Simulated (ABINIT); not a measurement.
**SiGe: single point with PBEsol**

The system is SiGe.

```
Ge Si
1.0
     3.85168    0.00000    0.00000
    -1.92584    3.33565    0.00000
     0.00000    0.00000    6.36360
Ge Si
2 2
Direct
  0.33333 0.66667 0.00039
  0.66667 0.33333 0.50039
  0.33333 0.66667 0.37461
  0.66667 0.33333 0.87461
```

The cell comes from a database or a generator and needn't be the stable form of this composition.

The cell isn't the ideal one: cell squeezed.

| Quantity | Value |
| --- | --- |
| Program | ABINIT 10.8.3 (patched build) |
| Task | single point |
| Functional | PBEsol |
| Potentials or basis | unnamed-code PAW PBE default generated set, frozen core |
| Cutoff | 381 eV |
| k mesh | 6 × 6 × 3 |
| Occupations | fermi-dirac, width 0.05 eV |
| Spin | no spin polarisation |
| Fine-grid cutoff | 761.919 eV |

```json
{
  "Pressure": "3.3 GPa",
  "Largest force": "0.028 eV/Å",
  "Band gap on the k mesh": "0.28 eV, indirect (least direct gap 0.51 eV)"
}
```

Forces in eV/Å, atoms in the order of the input:
```
Ge   0.000  0.000  0.028
Ge   0.000  0.000  0.028
Si   0.000  0.000 -0.028
Si   0.000  0.000 -0.028
```

Stress tensor (GPa, compression positive):
```
3.39 0.00 0.00
0.00 3.39 0.00
0.00 0.00 3.09
```

Levels at points of the mesh, in eV from the valence-band top:
```csv
k point,band 15,band 16,band 17,band 18,band 19,band 20,band 21,band 22
"(0.00, 0.00, 0.00)",-1.65,-0.33,0.00,0.00,0.51,1.80,2.01,2.01
"(0.50, 0.00, 0.00)",-4.97,-3.31,-3.19,-1.59,0.28,2.04,3.17,3.30
```

Run time: 70 s on 1 thread of Arm Neoverse V2, with other jobs on the host, peak memory 0.31 GiB.

Caveat: the atomic spheres overlap; the PAW data sets were made with another functional, which shifts forces and pressure a little; an odd mesh through Γ misses points on the zone boundary, where band edges often lie.
